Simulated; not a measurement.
# TiPt3: energies, forces and stress near the listed structure

Aim: see how energy, forces, stress and gap of TiPt3 answer to further strains and shifts, swapped elements, distortions that keep the symmetry. Nothing is relaxed unless a step says so.

Method: DFT PBE, scalar-relativistic, plane waves, PAW.

1 further run of the same task is left out (set aside as unsound or not needed).

### Step 1. The system as given

It takes space group Pm-3m (No. 221, cubic). Conventional cell: a = 3.897 Å, b = 3.897 Å, c = 3.897 Å, α = 90.00°, β = 90.00°, γ = 90.00°. Around Ti (site symmetry m-3m) lie 12 Pt at 2.76 Å. Pt (site symmetry 4/mmm) has 4 Ti at 2.76 Å and 8 Pt at 2.76 Å as nearest neighbours.

Structure file:

```
Ti Pt
1.0
     3.89700    0.00000    0.00000
     0.00000    3.89700    0.00000
     0.00000    0.00000    3.89700
Ti Pt
1 3
Direct
  0.00000 0.00000 0.00000
  0.00000 0.50000 0.50000
  0.50000 0.00000 0.50000
  0.50000 0.50000 0.00000
```

The structure comes from the Crystallography Open Database.

### Step 2. A distortion that keeps the symmetry

The change: strain xx, yy, zz, yz, xz, xy = +2.1, +2.1, +2.1, +0.0, +0.0, +0.0 %.

Input file input.yaml:

```yaml
crystal:
  lattice:
    - [3.98008404, 0.0, 0.0]
    - [0.0, 3.98008404, 0.0]
    - [0.0, 0.0, 3.98008404]
  atoms:
    - { symbol: Ti, position: [0.0, 0.0, 0.0] }
    - { symbol: Pt, position: [0.0, 0.5, 0.5] }
    - { symbol: Pt, position: [0.5, 0.0, 0.5] }
    - { symbol: Pt, position: [0.5, 0.5, 0.0] }
basis:
  ecutwfc: 420
kpoints:
  mp_grid: { grid: [12, 12, 12] }
hamiltonian:
  xc: pbe
scf:
  occupations: { method: gaussian, width: 0.1 }
output:
  forces: true
  stress: true
  eigenvalues: true
  populations: true
```

Launch:

```
$ dft run input.yaml --threads 1 --pin off --max-ram 1331MiB --backend cpu --events-out ev --progress --plain --runs-dir out
```

Log (excerpt; [...] marks lines left out):

```text
Warning: RAYON_NUM_THREADS=1 ignored (pool sized by the plan → 1); use --threads N
[...]
Pseudopotentials: kind: paw
Pseudopotential: Ti, paw, valence charge 12, recommended cutoff 420 eV (normal), Ti.paw
Pseudopotential: Pt, paw, valence charge 18, recommended cutoff 420 eV (normal), Pt.paw
Functional definition: PBE
[...]
Crystal: 4 atoms, lattice volume = 63.049 Å³
Basis set: ecut = 420 eV, 1237 PW (Γ), exchange–correlation on 54×54×54 points (8 copies of the dense FFT grid, shifted against one another)
Bands: 40, of which v1, the nominal top of the filled ones, is band 33 counted from 1 (32 counted from 0)
Symmetry: 48 space group operations
Space group: Pm-3m (ITA 221), of the structure as read, at distance tolerance 4.0e-5 Å
k-points: 84 of 1728
[...]
SCF iter   1: F=—  HF=-40072.126988 eV  |F-HF|=—  |Δ(HF+E_count)|=         —  Δρ=1.33e-2  dr2=1.61e-1  ethr=1.77e-3  ⟨swp⟩=4.9  Hψ=10419  notcnv=0
[...]
SCF iter   6: F=-40072.116625 eV  HF=-40072.116625 eV  |F-HF|=5.98e-8  |Δ(HF+E_count)|=   1.88e-8  Δρ=8.53e-6  dr2=8.35e-8  ethr=1.52e-10  ⟨swp⟩=7.3  Hψ=12718  notcnv=0
[...]
SCF converged after 6 iterations
Free energy (F): -40072.116625 eV
[...]
E sigma→0 (E₀):  -40072.113846 eV
Entropy (-TS):   -0.005559 eV (-1.390 meV/atom)
Fermi energy:    20.828316 eV
[...]
--- Forces (eV/Å), atoms counted from 1 ---
  atom   1  Ti     0.00000000    -0.00000000    -0.00000000
  atom   2  Pt     0.00000000    -0.00000000    -0.00000000
  atom   3  Pt    -0.00000000    -0.00000000    -0.00000000
  atom   4  Pt     0.00000000    -0.00000000    -0.00000000
[...]
--- Stress (GPa, compression-positive) ---
       -5.399749       0.000000      -0.000000
        0.000000      -5.399749       0.000000
       -0.000000       0.000000      -5.399749
  P = ⅓ Tr σ = -5.3997 GPa (-53.997 kbar)
--- Band table (eV; the first three rows and the last of 84) ---
[...]
--- Löwdin populations: 4 sites ---
  site symbol       q [e]
     0     Ti     11.6604
     1     Pt     17.9087
     2     Pt     17.9087
     3     Pt     17.9087
  spilling = 0.009297 (of n_electrons = 66.000000)
```

Wall time 18 s (1 thread of an x86-64 CPU, shared host); peak memory 0.45 GiB.

Per atom:

```csv
atom,Löwdin electrons
Ti1,11.66
Pt2,17.91
Pt3,17.91
Pt4,17.91
```

The Löwdin counts miss 0.61 of the 66 electrons, which the atomic orbitals do not span, so they are no charges.

### Step 3. A distortion that keeps the symmetry

What differs from the listed cell: strain xx, yy, zz, yz, xz, xy = +0.0, +0.0, +0.0, +0.0, +0.0, +0.0 %.

Edit input.yaml of step 2 so:

```diff
@@ -2,5 +2,5 @@
   lattice:
-    - [3.98008404, 0.0, 0.0]
-    - [0.0, 3.98008404, 0.0]
-    - [0.0, 0.0, 3.98008404]
+    - [3.8985588, 0.0, 0.0]
+    - [0.0, 3.8985588, 0.0]
+    - [0.0, 0.0, 3.8985588]
   atoms:
@@ -22,2 +22 @@
   eigenvalues: true
-  populations: true
```

Launch:

```
$ dft run input.yaml --threads 1 --pin off --max-ram 1331MiB --backend cpu --events-out ev --progress --plain --runs-dir out
```

Log (excerpt; [...] marks lines left out):

```text
Warning: RAYON_NUM_THREADS=1 ignored (pool sized by the plan → 1); use --threads N
[...]
[... 4 set-up lines as earlier in the session ...]
[...]
Crystal: 4 atoms, lattice volume = 59.253 Å³
Basis set: ecut = 420 eV, 1189 PW (Γ), exchange–correlation on 54×54×54 points (8 copies of the dense FFT grid, shifted against one another)
Bands: 40, of which v1, the nominal top of the filled ones, is band 33 counted from 1 (32 counted from 0)
[... 1 set-up line as earlier in the session ...]
Space group: Pm-3m (ITA 221), of the structure as read, at distance tolerance 3.9e-5 Å
k-points: 84 of 1728
[...]
SCF iter   1: F=—  HF=-40072.092965 eV  |F-HF|=—  |Δ(HF+E_count)|=         —  Δρ=1.56e-2  dr2=2.22e-1  ethr=1.77e-3  ⟨swp⟩=5.0  Hψ=10703  notcnv=0
[...]
SCF iter   6: F=-40072.076107 eV  HF=-40072.076107 eV  |F-HF|=4.28e-8  |Δ(HF+E_count)|=   1.43e-8  Δρ=8.48e-6  dr2=6.53e-8  ethr=1.52e-10  ⟨swp⟩=7.7  Hψ=12785  notcnv=0
[...]
SCF converged after 6 iterations
Free energy (F): -40072.076107 eV
[...]
E sigma→0 (E₀):  -40072.073626 eV
Entropy (-TS):   -0.004963 eV (-1.241 meV/atom)
Fermi energy:    22.551729 eV
[...]
--- Forces (eV/Å), atoms counted from 1 ---
  atom   1  Ti    -0.00000000     0.00000000     0.00000000
  atom   2  Pt     0.00000000     0.00000000     0.00000000
  atom   3  Pt    -0.00000000    -0.00000000    -0.00000000
  atom   4  Pt    -0.00000000     0.00000000     0.00000000
[...]
--- Stress (GPa, compression-positive) ---
        9.766745       0.000000      -0.000000
       -0.000000       9.766745       0.000000
       -0.000000       0.000000       9.766745
  P = ⅓ Tr σ = 9.7667 GPa (97.667 kbar)
--- Band table (eV; the first three rows and the last of 84) ---
[...]
```

Wall time 13 s (1 thread of an x86-64 CPU, shared host); peak memory 0.45 GiB.

### Step 4. A distortion that keeps the symmetry

Against the listed cell: strain xx, yy, zz, yz, xz, xy = -3.1, -3.1, -3.1, +0.0, +0.0, +0.0 %.

Edit input.yaml of step 3 so:

```diff
@@ -2,5 +2,5 @@
   lattice:
-    - [3.8985588, 0.0, 0.0]
-    - [0.0, 3.8985588, 0.0]
-    - [0.0, 0.0, 3.8985588]
+    - [3.7746342, 0.0, 0.0]
+    - [0.0, 3.7746342, 0.0]
+    - [0.0, 0.0, 3.7746342]
   atoms:
```

Launch:

```
$ dft run input.yaml --threads 1 --pin off --max-ram 1331MiB --backend cpu --events-out ev --progress --plain --runs-dir out
```

Log (excerpt; [...] marks lines left out):

```text
Warning: RAYON_NUM_THREADS=1 ignored (pool sized by the plan → 1); use --threads N
[...]
[... 4 set-up lines as earlier in the session ...]
[...]
Crystal: 4 atoms, lattice volume = 53.780 Å³
Basis set: ecut = 420 eV, 1021 PW (Γ), exchange–correlation on 54×54×54 points (8 copies of the dense FFT grid, shifted against one another)
Bands: 40, of which v1, the nominal top of the filled ones, is band 33 counted from 1 (32 counted from 0)
[... 1 set-up line as earlier in the session ...]
Space group: Pm-3m (ITA 221), of the structure as read, at distance tolerance 3.8e-5 Å
k-points: 84 of 1728
[...]
SCF iter   1: F=—  HF=-40071.237305 eV  |F-HF|=—  |Δ(HF+E_count)|=         —  Δρ=1.99e-2  dr2=3.58e-1  ethr=1.77e-3  ⟨swp⟩=5.3  Hψ=11011  notcnv=0
[...]
SCF iter   7: F=-40071.202769 eV  HF=-40071.202769 eV  |F-HF|=6.56e-9  |Δ(HF+E_count)|=   2.63e-8  Δρ=3.64e-6  dr2=9.45e-9  ethr=1.52e-10  ⟨swp⟩=4.0  Hψ=9927  notcnv=0
[...]
SCF converged after 7 iterations
Free energy (F): -40071.202769 eV
[...]
E sigma→0 (E₀):  -40071.200465 eV
Entropy (-TS):   -0.004610 eV (-1.152 meV/atom)
Fermi energy:    25.469013 eV
[...]
--- Forces (eV/Å), atoms counted from 1 ---
  atom   1  Ti    -0.00000000    -0.00000000     0.00000000
  atom   2  Pt     0.00000000     0.00000000    -0.00000000
  atom   3  Pt     0.00000000    -0.00000000     0.00000000
  atom   4  Pt    -0.00000000    -0.00000000     0.00000000
[...]
--- Stress (GPa, compression-positive) ---
       44.451924       0.000000       0.000000
        0.000000      44.451924       0.000000
       -0.000000       0.000000      44.451924
  P = ⅓ Tr σ = 44.4519 GPa (444.519 kbar)
--- Band table (eV; the first three rows and the last of 84) ---
[...]
```

Wall time 15 s (1 thread of an x86-64 CPU, shared host); peak memory 0.44 GiB.

### Step 5. A change within a subgroup

Against the listed cell: strain xx, yy, zz, yz, xz, xy = -3.1, +5.9, -3.1, +1.8, +5.1, +1.8 %; atoms moved by 0.10 Å root mean square, at most 0.11 Å.

Input file input.yaml:

```yaml
crystal:
  lattice:
    - [3.77537463, 0.06956145, 0.19976022]
    - [0.06956145, 4.12610463, 0.06956145]
    - [0.19976022, 0.06956145, 3.77537463]
  atoms:
    - { symbol: Ti, position: [0.01187945, -0.0214232608, 0.01187945] }
    - { symbol: Pt, position: [0.0036032581, 0.500140131, 0.4750834185] }
    - { symbol: Pt, position: [0.5094338734, 0.0211429988, 0.5094338734] }
    - { symbol: Pt, position: [0.4750834185, 0.500140131, 0.0036032581] }
basis:
  ecutwfc: 420
kpoints:
  mp_grid: { grid: [10, 10, 10] }
hamiltonian:
  xc: pbe
scf:
  occupations: { method: gaussian, width: 0.1 }
output:
  forces: true
  stress: true
  eigenvalues: true
```

Launch:

```
$ dft run input.yaml --threads 1 --pin off --max-ram 1331MiB --backend cpu --events-out ev --progress --plain --runs-dir out
```

Log (excerpt; [...] marks lines left out):

```text
Warning: RAYON_NUM_THREADS=1 ignored (pool sized by the plan → 1); use --threads N
[...]
[... 4 set-up lines as earlier in the session ...]
[...]
Crystal: 4 atoms, lattice volume = 58.612 Å³
Basis set: ecut = 420 eV, 1149 PW (Γ), exchange–correlation on 54×60×54 points (8 copies of the dense FFT grid, shifted against one another)
Bands: 40, of which v1, the nominal top of the filled ones, is band 33 counted from 1 (32 counted from 0)
Symmetry: 2 space group operations
Space group: Cm (ITA 8), of the structure as read, at distance tolerance 3.9e-5 Å
k-points: 282 of 1000 (time reversal used)
[...]
SCF iter   1: F=—  HF=-40070.899834 eV  |F-HF|=—  |Δ(HF+E_count)|=         —  Δρ=1.12e-2  dr2=1.09e-1  ethr=1.77e-3  ⟨swp⟩=5.1  Hψ=36419  notcnv=0
[...]
SCF iter   6: F=-40070.893086 eV  HF=-40070.893086 eV  |F-HF|=3.25e-8  |Δ(HF+E_count)|=   1.04e-8  Δρ=6.85e-6  dr2=5.02e-8  ethr=1.52e-10  ⟨swp⟩=7.6  Hψ=40975  notcnv=0
[...]
SCF converged after 6 iterations
Free energy (F): -40070.893086 eV
[...]
E sigma→0 (E₀):  -40070.888508 eV
Entropy (-TS):   -0.009156 eV (-2.289 meV/atom)
Fermi energy:    22.844804 eV
[...]
--- Forces (eV/Å), atoms counted from 1 ---
  atom   1  Ti    -0.36843948     0.38976725    -0.36843948
  atom   2  Pt    -2.63947934     0.23217312     3.07969602
  atom   3  Pt    -0.07178388    -0.85421594    -0.07178388
  atom   4  Pt     3.07969602     0.23217312    -2.63947934
[...]
--- Stress (GPa, compression-positive) ---
       31.478430      -4.501448     -28.605722
       -4.501447       4.368858      -4.501447
      -28.605722      -4.501448      31.478430
  P = ⅓ Tr σ = 22.4419 GPa (224.419 kbar)
--- Band table (eV; the first three rows and the last of 282) ---
[...]
```

Wall time 70 s (1 thread of an x86-64 CPU, shared host); peak memory 0.71 GiB.

### Step 6. Substitution of an element, cell strained: Pt → Os, first probe

The change: Os takes all sites of Pt, and lengths are scaled by 1.025 as a first guess of the size; strain xx, yy, zz, yz, xz, xy = -2.1, -2.1, -2.1, +0.0, +0.0, +0.0 %.

Input file input.yaml:

```yaml
crystal:
  lattice:
    - [3.9124848118, 0.0, 0.0]
    - [0.0, 3.9124848118, 0.0]
    - [0.0, 0.0, 3.9124848118]
  atoms:
    - { symbol: Ti, position: [0.0, 0.0, 0.0] }
    - { symbol: Os, position: [0.0, 0.5, 0.5] }
    - { symbol: Os, position: [0.5, 0.0, 0.5] }
    - { symbol: Os, position: [0.5, 0.5, 0.0] }
basis:
  ecutwfc: 420
kpoints:
  mp_grid: { grid: [6, 6, 6] }
hamiltonian:
  xc: pbe
scf:
  occupations: { method: gaussian, width: 0.1 }
output:
  forces: true
  stress: true
  eigenvalues: true
```

Launch:

```
$ dft run input.yaml --threads 1 --pin off --max-ram 1331MiB --backend cpu --events-out ev --progress --plain --runs-dir out
```

Log (excerpt; [...] marks lines left out):

```text
Warning: RAYON_NUM_THREADS=1 ignored (pool sized by the plan → 1); use --threads N
[...]
[... 2 set-up lines as earlier in the session ...]
Pseudopotential: Os, paw, valence charge 16, recommended cutoff 420 eV (normal), Os.paw
[... 1 set-up line as earlier in the session ...]
[...]
Crystal: 4 atoms, lattice volume = 59.891 Å³
Basis set: ecut = 420 eV, 1189 PW (Γ), exchange–correlation on 54×54×54 points (8 copies of the dense FFT grid, shifted against one another)
Bands: 36, of which v1, the nominal top of the filled ones, is band 30 counted from 1 (29 counted from 0)
[... 2 set-up lines as earlier in the session ...]
k-points: 20 of 216
[...]
SCF iter   1: F=—  HF=-36653.831202 eV  |F-HF|=—  |Δ(HF+E_count)|=         —  Δρ=4.48e-3  dr2=8.92e-3  ethr=1.77e-3  ⟨swp⟩=4.4  Hψ=2214  notcnv=0
[...]
SCF iter   6: F=-36653.833816 eV  HF=-36653.833816 eV  |F-HF|=5.14e-9  |Δ(HF+E_count)|=   2.69e-8  Δρ=3.26e-6  dr2=6.86e-9  ethr=1.67e-10  ⟨swp⟩=5.7  Hψ=2330  notcnv=0
[...]
SCF converged after 6 iterations
Free energy (F): -36653.833816 eV
[...]
E sigma→0 (E₀):  -36653.821698 eV
Entropy (-TS):   -0.024235 eV (-6.059 meV/atom)
Fermi energy:    21.496137 eV
[...]
--- Forces (eV/Å), atoms counted from 1 ---
  atom   1  Ti     0.00000000    -0.00000000    -0.00000000
  atom   2  Os     0.00000000     0.00000000     0.00000000
  atom   3  Os     0.00000000    -0.00000000    -0.00000000
  atom   4  Os     0.00000000    -0.00000000    -0.00000000
[...]
--- Stress (GPa, compression-positive) ---
       -6.787625       0.000000       0.000000
        0.000000      -6.787625       0.000000
        0.000000       0.000000      -6.787625
  P = ⅓ Tr σ = -6.7876 GPa (-67.876 kbar)
--- Band table (eV; the first three rows and the last of 20) ---
[...]
```

It took 3.4 s on 1 thread of an x86-64 CPU, shared host; peak memory 0.36 GiB.

### Step 7. Substitution of an element, cell strained: Pt → Os

Edit input.yaml of step 6 so:

```diff
@@ -13,3 +13,3 @@
 kpoints:
-  mp_grid: { grid: [6, 6, 6] }
+  mp_grid: { grid: [12, 12, 12] }
 hamiltonian:
```

Launch:

```
$ dft run input.yaml --threads 1 --pin off --max-ram 1331MiB --backend cpu --events-out ev --progress --plain --runs-dir out
```

Log (excerpt; [...] marks lines left out):

```text
Warning: RAYON_NUM_THREADS=1 ignored (pool sized by the plan → 1); use --threads N
[...]
[... 4 set-up lines as earlier in the session ...]
[...]
Crystal: 4 atoms, lattice volume = 59.891 Å³
Basis set: ecut = 420 eV, 1189 PW (Γ), exchange–correlation on 54×54×54 points (8 copies of the dense FFT grid, shifted against one another)
Bands: 36, of which v1, the nominal top of the filled ones, is band 30 counted from 1 (29 counted from 0)
[... 2 set-up lines as earlier in the session ...]
k-points: 84 of 1728
[...]
SCF iter   1: F=—  HF=-36653.779634 eV  |F-HF|=—  |Δ(HF+E_count)|=         —  Δρ=4.72e-3  dr2=1.22e-2  ethr=1.77e-3  ⟨swp⟩=4.4  Hψ=9411  notcnv=0
[...]
SCF iter   6: F=-36653.781790 eV  HF=-36653.781790 eV  |F-HF|=5.11e-9  |Δ(HF+E_count)|=   4.10e-8  Δρ=3.48e-6  dr2=7.68e-9  ethr=1.67e-10  ⟨swp⟩=5.7  Hψ=10353  notcnv=0
[...]
SCF converged after 6 iterations
Free energy (F): -36653.781790 eV
[...]
E sigma→0 (E₀):  -36653.766861 eV
Entropy (-TS):   -0.029857 eV (-7.464 meV/atom)
Fermi energy:    21.497696 eV
[...]
--- Forces (eV/Å), atoms counted from 1 ---
  atom   1  Ti     0.00000000    -0.00000000     0.00000000
  atom   2  Os     0.00000000    -0.00000000    -0.00000000
  atom   3  Os     0.00000000    -0.00000000    -0.00000000
  atom   4  Os     0.00000000     0.00000000    -0.00000000
[...]
--- Stress (GPa, compression-positive) ---
       -6.729309       0.000000       0.000000
        0.000000      -6.729309       0.000000
        0.000000       0.000000      -6.729309
  P = ⅓ Tr σ = -6.7293 GPa (-67.293 kbar)
--- Band table (eV; the first three rows and the last of 84) ---
[...]
```

It took 9.8 s on 1 thread of an x86-64 CPU, shared host; peak memory 0.44 GiB.

### Step 8. A distortion of lower symmetry

What differs from the listed cell: strain xx, yy, zz, yz, xz, xy = -4.0, -4.0, -4.0, +6.0, +6.0, +6.0 %; atoms moved by 0.15 Å root mean square, at most 0.24 Å.

Input file input.yaml:

```yaml
crystal:
  lattice:
    - [3.74139279, 0.23382, 0.23382]
    - [0.23382, 3.74139279, 0.23382]
    - [0.23382, 0.23382, 3.74139279]
  atoms:
    - { symbol: Ti, position: [0.035553667, 0.035553667, 0.035553667] }
    - { symbol: Pt, position: [0.0009899267, 0.4863468728, 0.4771095335] }
    - { symbol: Pt, position: [0.4771095335, 0.0009899267, 0.4863468728] }
    - { symbol: Pt, position: [0.4863468728, 0.4771095335, 0.0009899267] }
basis:
  ecutwfc: 420
kpoints:
  mp_grid: { grid: [12, 12, 12] }
hamiltonian:
  xc: pbe
scf:
  occupations: { method: gaussian, width: 0.1 }
output:
  forces: true
  stress: true
  eigenvalues: true
  populations: true
```

Launch:

```
$ dft run input.yaml --threads 1 --pin off --max-ram 1331MiB --backend cpu --events-out ev --progress --plain --runs-dir out
```

Log (excerpt; [...] marks lines left out):

```text
Warning: RAYON_NUM_THREADS=1 ignored (pool sized by the plan → 1); use --threads N
[...]
[... 4 set-up lines as earlier in the session ...]
[...]
Crystal: 4 atoms, lattice volume = 51.784 Å³
Basis set: ecut = 420 eV, 1035 PW (Γ), exchange–correlation on 54×54×54 points (8 copies of the dense FFT grid, shifted against one another)
Bands: 40, of which v1, the nominal top of the filled ones, is band 33 counted from 1 (32 counted from 0)
Symmetry: 3 space group operations
Space group: R3 (ITA 146), of the structure as read, at distance tolerance 3.7e-5 Å
k-points: 294 of 1728 (time reversal used)
[...]
SCF converged after 6 iterations
Free energy (F): -40067.965659 eV
[...]
E sigma→0 (E₀):  -40067.958580 eV
Entropy (-TS):   -0.014157 eV (-3.539 meV/atom)
Fermi energy:    26.565819 eV
[...]
--- Forces (eV/Å), atoms counted from 1 ---
  atom   1  Ti    -0.66775896    -0.66775896    -0.66775896
  atom   2  Pt    -4.32853766     2.39444435     2.60186251
  atom   3  Pt     2.60186251    -4.32853766     2.39444435
  atom   4  Pt     2.39444435     2.60186251    -4.32853766
[...]
--- Stress (GPa, compression-positive) ---
       88.741737     -29.839322     -29.839322
      -29.839322      88.741737     -29.839322
      -29.839322     -29.839322      88.741737
  P = ⅓ Tr σ = 88.7417 GPa (887.417 kbar)
--- Band table (eV; the first three rows and the last of 294) ---
[...]
--- Löwdin populations: 4 sites ---
  site symbol       q [e]
     0     Ti     11.8857
     1     Pt     17.8422
     2     Pt     17.8422
     3     Pt     17.8422
  spilling = 0.008903 (of n_electrons = 66.000000)
```

It took 90 s on 1 thread of an x86-64 CPU, shared host; peak memory 0.67 GiB.

By site:

```csv
atom,Löwdin electrons
Ti1,11.89
Pt2,17.84
Pt3,17.84
Pt4,17.84
```

The Löwdin counts miss 0.59 of the 66 electrons, which the atomic orbitals do not span, so they are no charges.

Sizes of the forces (eV/Å): Ti1 1.16, Pt2 5.59, Pt3 5.59, Pt4 5.59.

### Step 9. All points side by side

```
step                                                case  energy (meV/atom)  pressure (GPa)  largest force (eV/Å)  gap on the mesh (eV)
   2                a distortion that keeps the symmetry               +0.0            -5.4                  0.00                  0.00
   3                a distortion that keeps the symmetry              +10.1             9.8                  0.00                  0.00
   4                a distortion that keeps the symmetry             +228.3            44.5                  0.00                  0.00
   5                          a change within a subgroup            +306.3*            22.4                  4.06                  0.00
   7  substitution of an element, cell strained: Pt → Os                n/a            -6.7                  0.00                  0.00
   8                      a distortion of lower symmetry            +1038.8            88.7                  5.59                  0.00
```

Energies are counted from step 2, with the smearing taken to zero; a star marks another k mesh, which can shift energies by itself, so starred rows don't rank against the others. Other atoms or functionals have another zero of energy (n/a). A gap of 0.00 means none on the mesh at this level.

Among the distorted cells of the listed formula and level the largest force, 5.59 eV/Å, comes in step 8, shared by 3 atoms. The pressure is 88.7 GPa in the smallest cell and -5.4 GPa in the largest; between them shape and moved atoms count too. The distorted cells of the listed formula and level show no gap on the mesh. Spin-orbit coupling is left out for Os, Pt.
